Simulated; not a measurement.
# ThPd2B2C (ThB2Pd2C-type): Hubbard U from linear response, part 4 of 4

What U does linear response give for ThPd2B2C (ThB2Pd2C-type), and how much does it depend on the protocol?

DFT with U by linear response, scalar-relativistic, plane waves, PAW. The steps go on from the part before.

## Step 5: PBE, one shot, started from U = 0, 2×2×2 q-mesh, all-electron atomic projectors

Contents of input.yaml:

```yaml
crystal:
  lattice:
    - [-1.9237490056, 1.9237490056, 5.3918606797]
    - [1.9237490056, -1.9237490056, 5.3918606797]
    - [1.9237490056, 1.9237490056, -5.3918606797]
  atoms:
    - { symbol: B, position: [0.1380253569, 0.1380253569, 0.0] }
    - { symbol: B, position: [0.8619746431, 0.8619746431, 0.0] }
    - { symbol: C, position: [0.0, 0.0, 0.0] }
    - { symbol: Pd, position: [0.75, 0.25, 0.5] }
    - { symbol: Pd, position: [0.25, 0.75, 0.5] }
    - { symbol: Th, position: [0.5, 0.5, 0.0] }
basis:
  ecutwfc: 420
  ecutrho_ratio: 4
kpoints:
  mp_grid: { grid: [10, 10, 10] }
hamiltonian:
  xc: pbe
  hubbard:
    sites: [{ species: Th, l: f, u_eff: linear-response }]
    lr: { qmesh: [2, 2, 2] }
    projectors: all-electron-atomic
scf:
  occupations: { method: gaussian, width: 0.05 }
output:
  forces: true
  stress: true
  eigenvalues: true
  populations: true
  hubbard: { sites: [{ species: Th, l: f }] }
  dos: { projected: true, de: 0.02 }
  write_density: true
  write_potential: true
  elf: true
  volumetric_format: npy
```

On the command line:

```
> dft run input.yaml --threads 8 --pin off --max-ram 12288MiB --backend cpu --events-out ev --progress --plain --runs-dir out
```

The log of the run:

```text
Warning: output.stress: scf.convergence.dr2_threshold = 1e-7 eV (the SCF's general default) is looser than the 6e-10 eV advised for a printed stress (1e-10 eV for each atom of the cell: 6). What an SCF threshold leaves in a stress goes as its square root, and in the free energy as the threshold itself, and one threshold admits the most on a small cell: of the crystals measured, under no hybrid functional and no lock of the moments, on runs that ended without the residual-converged pass, on stresses that held no estimate of that error, the worst erred by over 100 MPa in a component at 1e-7 eV an atom and by under 5 at 1e-10. Set scf.convergence.dr2_threshold to 6e-10 eV or tighter. The threshold is an SCF's pass mark: one that does not reach it within its budget of iterations ends unconverged, or closes short of it on a stop that the run arms, and scf.convergence.dr2_threshold's page says what that costs each kind of run
Warning: RAYON_NUM_THREADS=8 ignored (pool sized by the plan → 8); use --threads N
B: projections on atomic orbitals take those of the free atom [He] 2s2 2p1, of charge +0.00 (hamiltonian.pseudopotentials.projection_atoms); the dataset's partial waves leave at most 3.0e-9 of an orbital's norm unspanned inside its sphere
C: projections on atomic orbitals take those of the free atom [He] 2s2 2p2, of charge +0.00 (hamiltonian.pseudopotentials.projection_atoms); the dataset's partial waves leave at most 3.7e-9 of an orbital's norm unspanned inside its sphere
Pd: projections on atomic orbitals take those of the free atom [Ar 3d10] 4s2 4p6 4d10, of charge +0.00 (hamiltonian.pseudopotentials.projection_atoms); the dataset's partial waves leave at most 1.0e-5 of an orbital's norm unspanned inside its sphere
Th: projections on atomic orbitals take those of the free atom [Xe 4f14 5d10] 5f0 6s2 6p6 6d2 7s2, of charge +0.00 (hamiltonian.pseudopotentials.projection_atoms); the dataset's partial waves leave at most 9.8e-5 of an orbital's norm unspanned inside its sphere
Engine: dft, aarch64-unknown-linux-gnu
Pseudopotentials: kind: paw
Pseudopotential: B, paw, valence charge 3, recommended cutoff 420 eV (normal), B.paw
Pseudopotential: C, paw, valence charge 4, recommended cutoff 420 eV (normal), C.paw
Pseudopotential: Pd, paw, valence charge 18, recommended cutoff 420 eV (normal), Pd.paw
Pseudopotential: Th, paw, valence charge 12, recommended cutoff 420 eV (normal), Th.paw
Functional definition: PBE
  parameter kappa = 0.804
  parameter beta = 0.06672455060314922
  exchange = pbe_x(kappa = kappa, mu = beta*pi^2/3)
  correlation = pbe_c(beta = beta)
davidson cushion auto → on  (block headroom 6 < Hubbard manifold empty extent 7; pin scf.eigensolver.cushion to override)
LR-U cycle 1: input U_eff = [0.000] eV
Crystal: 6 atoms, lattice volume = 79.817 Å³
Basis set: ecut = 420 eV, 1567 PW (Γ), exchange–correlation on 90×90×90 points (8 copies of the dense FFT grid, shifted against one another)
Bands: 35, of which v1, the nominal top of the filled ones, is band 29 counted from 1 (28 counted from 0)
Symmetry: 16 space group operations
Space group: I4/mmm (ITA 139), of the structure as read, at distance tolerance 4.3e-5 Å
k-points: 102 of 1000
Non-local potential: B, projectors of the file, l = 0: 2, l = 1: 2, l = 2: 1
Non-local potential: C, projectors of the file, l = 0: 2, l = 1: 2, l = 2: 1
Non-local potential: Pd, projectors of the file, l = 0: 2, l = 1: 2, l = 2: 2, l = 3: 1
Non-local potential: Th, projectors of the file, l = 0: 3, l = 1: 2, l = 2: 2, l = 3: 3
PAW form: soft (Blöchl's): semilocal exchange-correlation on the pseudo side does not see the compensation charge
PAW one-centre angular grid: B, 110 points (default); XC on 64 Gauss nodes
PAW one-centre angular grid: C, 110 points (default); XC on 64 Gauss nodes
PAW one-centre angular grid: Pd, 590 points (default); XC on 64 Gauss nodes
PAW one-centre angular grid: Th, 590 points (default); XC on 64 Gauss nodes
Initial density: superposition of atomic densities (chi_scale 0.1, normalization cell, long waves kept (reshape's long-wave potential 0.00 eV rms))
Initial wavefunctions: pseudopotential atomic-orbital guess
Functional: x = pbe(κ = 0.804, μ = 0.2195149727645171), c = pbe(β = 0.06672455060314922)
SCF iter   1: F=—  HF=-27780.704932 eV  |F-HF|=—  |Δ(HF+E_count)|=         —  Δρ=5.92e-1  dr2=7.36e2  ethr=1.00e-1  ⟨swp⟩=3.1  Hψ=11128  notcnv=0
preconditioner: auto → Kerker (q_TF=auto, 2.587 Å⁻¹)  [metal: Δε(μ)=0.003 eV  Ē_g=7.514 eV  σ=0.050 eV  W_gap=0.04  n_scr=32 (ndim 8)  ℏωp=26.3 eV  f_vac=0.000  D(μ)=11.25/eV (n_scr^D=164)]
SCF iter   2: F=—  HF=-27766.034711 eV  |F-HF|=—  |Δ(HF+E_count)|=    1.47e1  Δρ=2.99e-1  dr2=8.60e1  ethr=1.00e-1  ⟨swp⟩=4.9  Hψ=12971  notcnv=0  defer=1
SCF iter   3: F=—  HF=-27751.027835 eV  |F-HF|=—  |Δ(HF+E_count)|=    1.50e1  Δρ=1.40e-1  dr2=2.50e1  ethr=1.00e-1  ⟨swp⟩=2.2  Hψ=7873  notcnv=0  defer=1
SCF iter   4: F=—  HF=-27746.268540 eV  |F-HF|=—  |Δ(HF+E_count)|=    4.76e0  Δρ=4.99e-2  dr2=4.01e0  ethr=4.31e-2  ⟨swp⟩=4.7  Hψ=8829  notcnv=0  defer=26
SCF iter   5: F=—  HF=-27745.337791 eV  |F-HF|=—  |Δ(HF+E_count)|=   9.31e-1  Δρ=2.31e-2  dr2=8.96e-1  ethr=6.91e-3  ⟨swp⟩=5.6  Hψ=9928  notcnv=0  defer=55
iter 6 solved again at ethr=1.50e-4 eV; its pass at ethr=1.55e-3 eV (dr2=8.72e-2 eV) is discarded
SCF iter   6: F=—  HF=-27745.193399 eV  |F-HF|=—  |Δ(HF+E_count)|=   1.44e-1  Δρ=6.70e-3  dr2=8.16e-2  ethr=1.50e-4  ⟨swp⟩=3.9  Hψ=17097  notcnv=0  defer=14
SCF iter   7: F=—  HF=-27745.175864 eV  |F-HF|=—  |Δ(HF+E_count)|=   1.75e-2  Δρ=2.82e-3  dr2=1.68e-2  ethr=1.41e-4  ⟨swp⟩=4.4  Hψ=9225  notcnv=0  defer=6
SCF iter   8: F=—  HF=-27745.174696 eV  |F-HF|=—  |Δ(HF+E_count)|=   1.17e-3  Δρ=1.49e-3  dr2=4.72e-3  ethr=2.90e-5  ⟨swp⟩=2.8  Hψ=7462  notcnv=0  defer=2
SCF iter   9: F=—  HF=-27745.174060 eV  |F-HF|=—  |Δ(HF+E_count)|=   6.35e-4  Δρ=4.36e-4  dr2=3.71e-4  ethr=8.13e-6  ⟨swp⟩=3.2  Hψ=7924  notcnv=0
[... 7 lines left out ...]
SCF 1 converged in 16 iterations: F = -27745.174054 eV  dr2 = 2.19e-12
LR-U reference ψ shed before the perturbed-orbit SCFs — 0.08 GiB of wavefunction and exchange-operator storage released
NSCF: frozen V_eff on 102 k-points
NSCF: frozen V_eff on 564 k-points
DFPT response loops at q = (0, -0.5, 0) (fractional): preconditioner auto → Kerker (q_TF=auto, 2.587 Å⁻¹) (partly filled bands, converged f_vac=0.000); β = 1.00, the filter's whole step (`scf.mixing.beta` (0.50) is not read by the response loops under this deck's `scf.mixing.preconditioner`; to damp them name `kerker` or `kerker_dos`, under which they read `scf.mixing.beta`, and type it under 1.00, their step now; both keys bind the ground state too); Broyden in place of MSR1
NSCF: frozen V_eff on 342 k-points
DFPT response loops at q = (0, 0, -0.5) (fractional): mixed as the last ones told, above
NSCF: frozen V_eff on 102 k-points
DFPT response loops at q = (0, 0, 0) (fractional): mixed as the last ones told, above
NSCF: frozen V_eff on 204 k-points
DFPT response loops at q = (-0.5, -0.5, -0.5) (fractional): mixed as the last ones told, above
LR-U cycle 1: largest |computed − input| of the U and V asked for = 1.4996 eV
LR-U result after 1 cycle(s), on the 2×2×2 q mesh at shift [0, 0, 0]:
  orbit [5]: n₀ = 1.0045, χ₀ = -0.4114 eV⁻¹, χ = -0.2545 eV⁻¹, U = 1.500 eV (written back: yes)
  q = [0.0000, 0.0000, 0.0000], weight 0.1250: sites [5] shifted on 102 pairs of k-points with 35 bands, 5 passes, the loops' stops and last bands leave some 1.9e-4 eV⁻¹ in χ
  q = [0.0000, 0.0000, -0.5000], weight 0.2500: sites [5] shifted on 171 pairs of k-points with 35 bands, 5 passes, the loops' stops and last bands leave some 1.7e-4 eV⁻¹ in χ
  q = [0.0000, -0.5000, 0.0000], weight 0.5000: sites [5] shifted on 282 pairs of k-points with 35 bands, 5 passes, the loops' stops and last bands leave some 1.9e-4 eV⁻¹ in χ
  q = [-0.5000, -0.5000, -0.5000], weight 0.1250: sites [5] shifted on 102 pairs of k-points with 35 bands, 4 passes, the loops' stops and last bands leave some 2.3e-4 eV⁻¹ in χ
[... 1 line left out ...]
preconditioner: auto → Kerker (q_TF=auto, 2.587 Å⁻¹)  [metal: Δε(μ)=0.002 eV  Ē_g=7.768 eV  σ=0.050 eV  W_gap=0.03  n_scr=32 (ndim 8)  ℏωp=26.3 eV  f_vac=0.000  D(μ)=9.71/eV (n_scr^D=140)]
SCF iter   2: F=—  HF=-27758.241449 eV  |F-HF|=—  |Δ(HF+E_count)|=    1.79e1  Δρ=2.62e-1  dr2=6.22e1  ethr=3.10e-3  ⟨swp⟩=9.2  Hψ=19313  notcnv=0  defer=57
SCF iter   3: F=—  HF=-27747.514273 eV  |F-HF|=—  |Δ(HF+E_count)|=    1.07e1  Δρ=1.09e-1  dr2=1.38e1  ethr=3.10e-3  ⟨swp⟩=4.4  Hψ=9241  notcnv=0  defer=147
SCF iter   4: F=—  HF=-27744.929421 eV  |F-HF|=—  |Δ(HF+E_count)|=    2.58e0  Δρ=3.00e-2  dr2=1.19e0  ethr=3.10e-3  ⟨swp⟩=5.0  Hψ=8695  notcnv=0  defer=153
SCF iter   5: F=—  HF=-27744.548921 eV  |F-HF|=—  |Δ(HF+E_count)|=   3.80e-1  Δρ=8.81e-3  dr2=9.78e-2  ethr=2.05e-3  ⟨swp⟩=5.1  Hψ=7649  notcnv=0  defer=153
SCF iter   6: F=—  HF=-27744.529116 eV  |F-HF|=—  |Δ(HF+E_count)|=   1.98e-2  Δρ=2.06e-3  dr2=3.56e-3  ethr=1.69e-4  ⟨swp⟩=4.8  Hψ=6872  notcnv=0  defer=155
SCF iter   7: F=—  HF=-27744.528394 eV  |F-HF|=—  |Δ(HF+E_count)|=   7.23e-4  Δρ=4.20e-4  dr2=1.34e-4  ethr=6.13e-6  ⟨swp⟩=2.3  Hψ=6266  notcnv=0  defer=146
SCF iter   8: F=—  HF=-27744.528394 eV  |F-HF|=—  |Δ(HF+E_count)|=   9.73e-7  Δρ=1.33e-4  dr2=3.64e-5  ethr=2.30e-7  ⟨swp⟩=2.2  Hψ=5144  notcnv=0  defer=145
SCF iter   9: F=—  HF=-27744.528416 eV  |F-HF|=—  |Δ(HF+E_count)|=   2.15e-5  Δρ=6.96e-5  dr2=1.23e-5  ethr=6.27e-8  ⟨swp⟩=1.1  Hψ=3559  notcnv=0  defer=144
SCF iter  10: F=—  HF=-27744.528414 eV  |F-HF|=—  |Δ(HF+E_count)|=   1.75e-6  Δρ=1.69e-5  dr2=1.76e-7  ethr=2.12e-8  ⟨swp⟩=2.1  Hψ=5145  notcnv=0  defer=144
SCF iter  11: F=-27744.528414 eV  HF=-27744.528414 eV  |F-HF|=3.17e-8  |Δ(HF+E_count)|=   4.06e-8  Δρ=4.29e-6  dr2=3.77e-8  ethr=1.72e-10  ⟨swp⟩=18.4  Hψ=31179  notcnv=0
SCF 2 converged in 11 iterations: F = -27744.528414 eV  dr2 = 3.77e-8
SCF converged after 11 iterations
Free energy (F): -27744.528414 eV
Harris-Foulkes:  -27744.528414 eV  (|F-HF|=3.17e-8)
Internal energy: -27744.522950 eV  (E = F + TS)
E sigma→0 (E₀):  -27744.525682 eV
Entropy (-TS):   -0.005465 eV (-0.911 meV/atom)
Fermi energy:    16.939044 eV
--- Per-component energies (eV) ---
  E_band       = -316.378277
  E_kinetic    = 1437.082885
  E_local      = -5641.511209  (includes V_loc(G=0)·N_el)
  E_nonlocal   = 637.021555
  E_hartree    = 2352.042406
  E_xc         = -841.208651
  E_vxc        = -740.260562  (∫ρ·V_xc dr)
  E_hubbard    = 0.598842  (on-site DFT+U / exact-exchange correction)
  E_vhub       = 0.552706  (the Hubbard potential's part of the band-sum identity)
  E_paw        = -19802.264741  (= ΣΔE_a)
  E_vpaw       = -713.360914  (= ΣTr[D̂ρ^β])
  E_aug_tail   = 0.000472  (compensation charges beyond the density's cutoff)
  E_ewald      = -5886.284510
  E_smearing   = -0.005465  (= −TS)
  E_closure    = 0.000000  (closes the sum)
  Σ components = -27744.528414   (vs F -27744.528414, Δ=0.00e0)
--- Forces (eV/Å), atoms counted from 1 ---
  atom   1  B     -0.00000000     0.00000000     0.10441927
  atom   2  B      0.00000000     0.00000000    -0.10441927
  atom   3  C      0.00000000     0.00000000     0.00000000
  atom   4  Pd     0.00000000    -0.00000000     0.00000000
  atom   5  Pd     0.00000000    -0.00000000     0.00000000
  atom   6  Th    -0.00000000     0.00000000     0.00000000
  max |Σ_I F_I| component: 1.39e-17 eV/Å
--- Stress (GPa, compression-positive) ---
        1.710998       0.000000      -0.000000
        0.000000       1.710998       0.000000
       -0.000000      -0.000000       0.953980
  P = ⅓ Tr σ = 1.4587 GPa (14.587 kbar)
--- Band table (eV; the first three rows and the last of 102) ---
  k-point 0: bands = ["-68.3635", "-68.3190", "-34.1831", "-34.1831", "-34.0825", "-34.0322", "-33.9600", "-33.9600", "-23.0047", "-1.0014", "-0.7054", "-0.7054", "3.4343", "8.0890", "8.5236", "10.6246", "11.4967", "11.4996", "11.4996", "12.9232", "13.7260", "13.7260", "13.9188", "14.7640", "14.7640", "15.0822", "15.4591", "15.7057", "15.7057", "16.2013", "17.3931", "19.2185", "19.5552", "19.6281", "19.6904"]
  k-point 1: bands = ["-68.3612", "-68.3211", "-34.1858", "-34.1600", "-34.0801", "-34.0345", "-33.9843", "-33.9579", "-22.9977", "-0.9802", "-0.8729", "-0.7760", "3.7598", "8.0628", "8.7297", "10.7124", "11.1486", "11.6280", "11.6973", "12.9005", "13.4685", "13.5417", "13.9345", "14.3021", "14.4659", "14.9660", "15.0025", "15.8449", "16.1332", "16.5674", "17.4196", "19.3269", "19.5489", "19.6222", "19.6451"]
  k-point 2: bands = ["-68.3551", "-68.3267", "-34.1928", "-34.0993", "-34.0738", "-34.0478", "-34.0404", "-33.9525", "-22.9800", "-1.1741", "-0.9541", "-0.9259", "4.3122", "8.0118", "9.2512", "10.6597", "11.0366", "11.9865", "12.0400", "12.7297", "12.7612", "13.1038", "13.7507", "14.0363", "14.2217", "14.3096", "14.7352", "16.0435", "16.8035", "17.0289", "17.3271", "19.5233", "19.5320", "19.5409", "19.5838"]
  k-point 101: bands = ["-68.3635", "-68.3206", "-34.1822", "-34.1822", "-34.0830", "-34.0307", "-33.9601", "-33.9601", "-23.0034", "-1.0829", "-0.6981", "-0.6981", "3.5712", "7.5034", "9.6417", "10.2860", "11.4236", "11.4236", "11.5027", "12.9410", "12.9410", "13.2670", "14.1856", "14.4594", "14.9317", "14.9317", "15.0824", "16.2014", "16.8600", "18.0893", "18.0893", "18.7049", "19.5142", "19.5142", "19.6121"]
Occupation matrices written to <dir>
--- Löwdin populations: 6 sites ---
  site symbol       q [e]
     0      B      3.7766
     1      B      3.7766
     2      C      4.3935
     3     Pd     17.0653
     4     Pd     17.0653
     5     Th     11.5963
  spilling = 0.005628 (of n_electrons = 58.000000)
--- Occupation matrices: 1 shell (run DFT+U table (all-electron-atomic); ε = 2.99e-4) ---
  Th5 f_5F: site group D4h (4/mmm)
  Th5 f_5F -      Tr n = 0.4288  λ = 0.040 0.046 0.046 0.054 0.055 0.094 0.094  [z3 1.00 A2u(1.00) | 2× x(x2-3y2) 0.25 Eu(1.00) | z(x2-y2) 1.00 B2u(1.00) | xyz 1.00 B1u(1.00) | 2× xz2 0.25 Eu(1.00)]
  Tr n, λ and their labels are of the run-group-symmetrised matrices; stabiliser: 32 of 32 elements of G0×{1,Θ} (closed), max defect 2.6e-16 at τ = 6.3e-5
```

It took 71 s on 8 threads of Arm Neoverse V2, shared host; peak memory 1.9 GiB.

This gives: volume 13.303 Å³/atom, pressure 1.46 GPa, no gap.

U = χ0⁻¹ − χ⁻¹ is taken from the full response matrices; their on-site elements and the result:

```tsv
shell on atoms	occupation in the state that responds	χ0 (1/eV)	χ (1/eV)	U (eV)
Th 6	1.00	-0.411	-0.254	1.50
```

Counts of states by energy window, in eV from the Fermi level:

```tsv
from	to	total	Pd 4d	B 2p	Th 5f	Th 6d	C 2p
-7	-6	2.77	1.13	0.80	0.02	0.08	0.23
-6	-5	4.38	2.36	1.10	0.02	0.22	0.45
-5	-4	6.25	4.13	1.00	0.05	0.35	0.49
-4	-3	5.27	4.02	0.51	0.05	0.25	0.21
-3	-2	6.36	4.46	0.41	0.09	0.41	0.75
-2	-1	2.12	0.93	0.38	0.07	0.29	0.27
-1	0	2.08	0.59	0.40	0.14	0.59	0.10
0	1	2.55	0.56	0.53	0.35	0.72	0.10
1	2	2.80	0.29	0.45	1.40	0.36	0.10
```

The projection uses the shells of the potentials' files: it has no valence p orbitals on Pd, so such weight is missing from the shares.

## Step 6: Results

What follows sums up all 4 parts.

| protocol | U (eV) | gap with that U (eV) | pressure (GPa) | wall time | CPU time |
| --- | --- | --- | --- | --- | --- |
| PBE, one shot, started from U = 0, 2×2×2 q-mesh, all-electron orthogonalised atomic projectors | 2.26 on Th | metal | 1.1 | 75 s | 9.6 min |
| PBE, self-consistent, started from U = 0, 2×2×2 q-mesh, all-electron orthogonalised atomic projectors | 2.03 on Th | metal | 1.0 | 4.5 min | 35 min |
| PBEsol, one shot, started from U = 0, 2×2×2 q-mesh, all-electron orthogonalised atomic projectors | 2.25 on Th | metal | -4.8 | 72 s | 9.3 min |
| PBE, one shot, started from U = 0, 2×2×2 q-mesh, all-electron atomic projectors | 1.50 on Th | metal | 1.5 | 71 s | 9.1 min |

U on the Th atoms ranges from 1.5 to 2.3 eV over these protocols: it depends on the protocol, as the rows show. The base state had no gap (PBE); with the computed U the gap is zero in every run. Spin–orbit coupling is left out, though the cell holds Th; in elements this heavy it can shift levels and gaps by tenths of an eV.
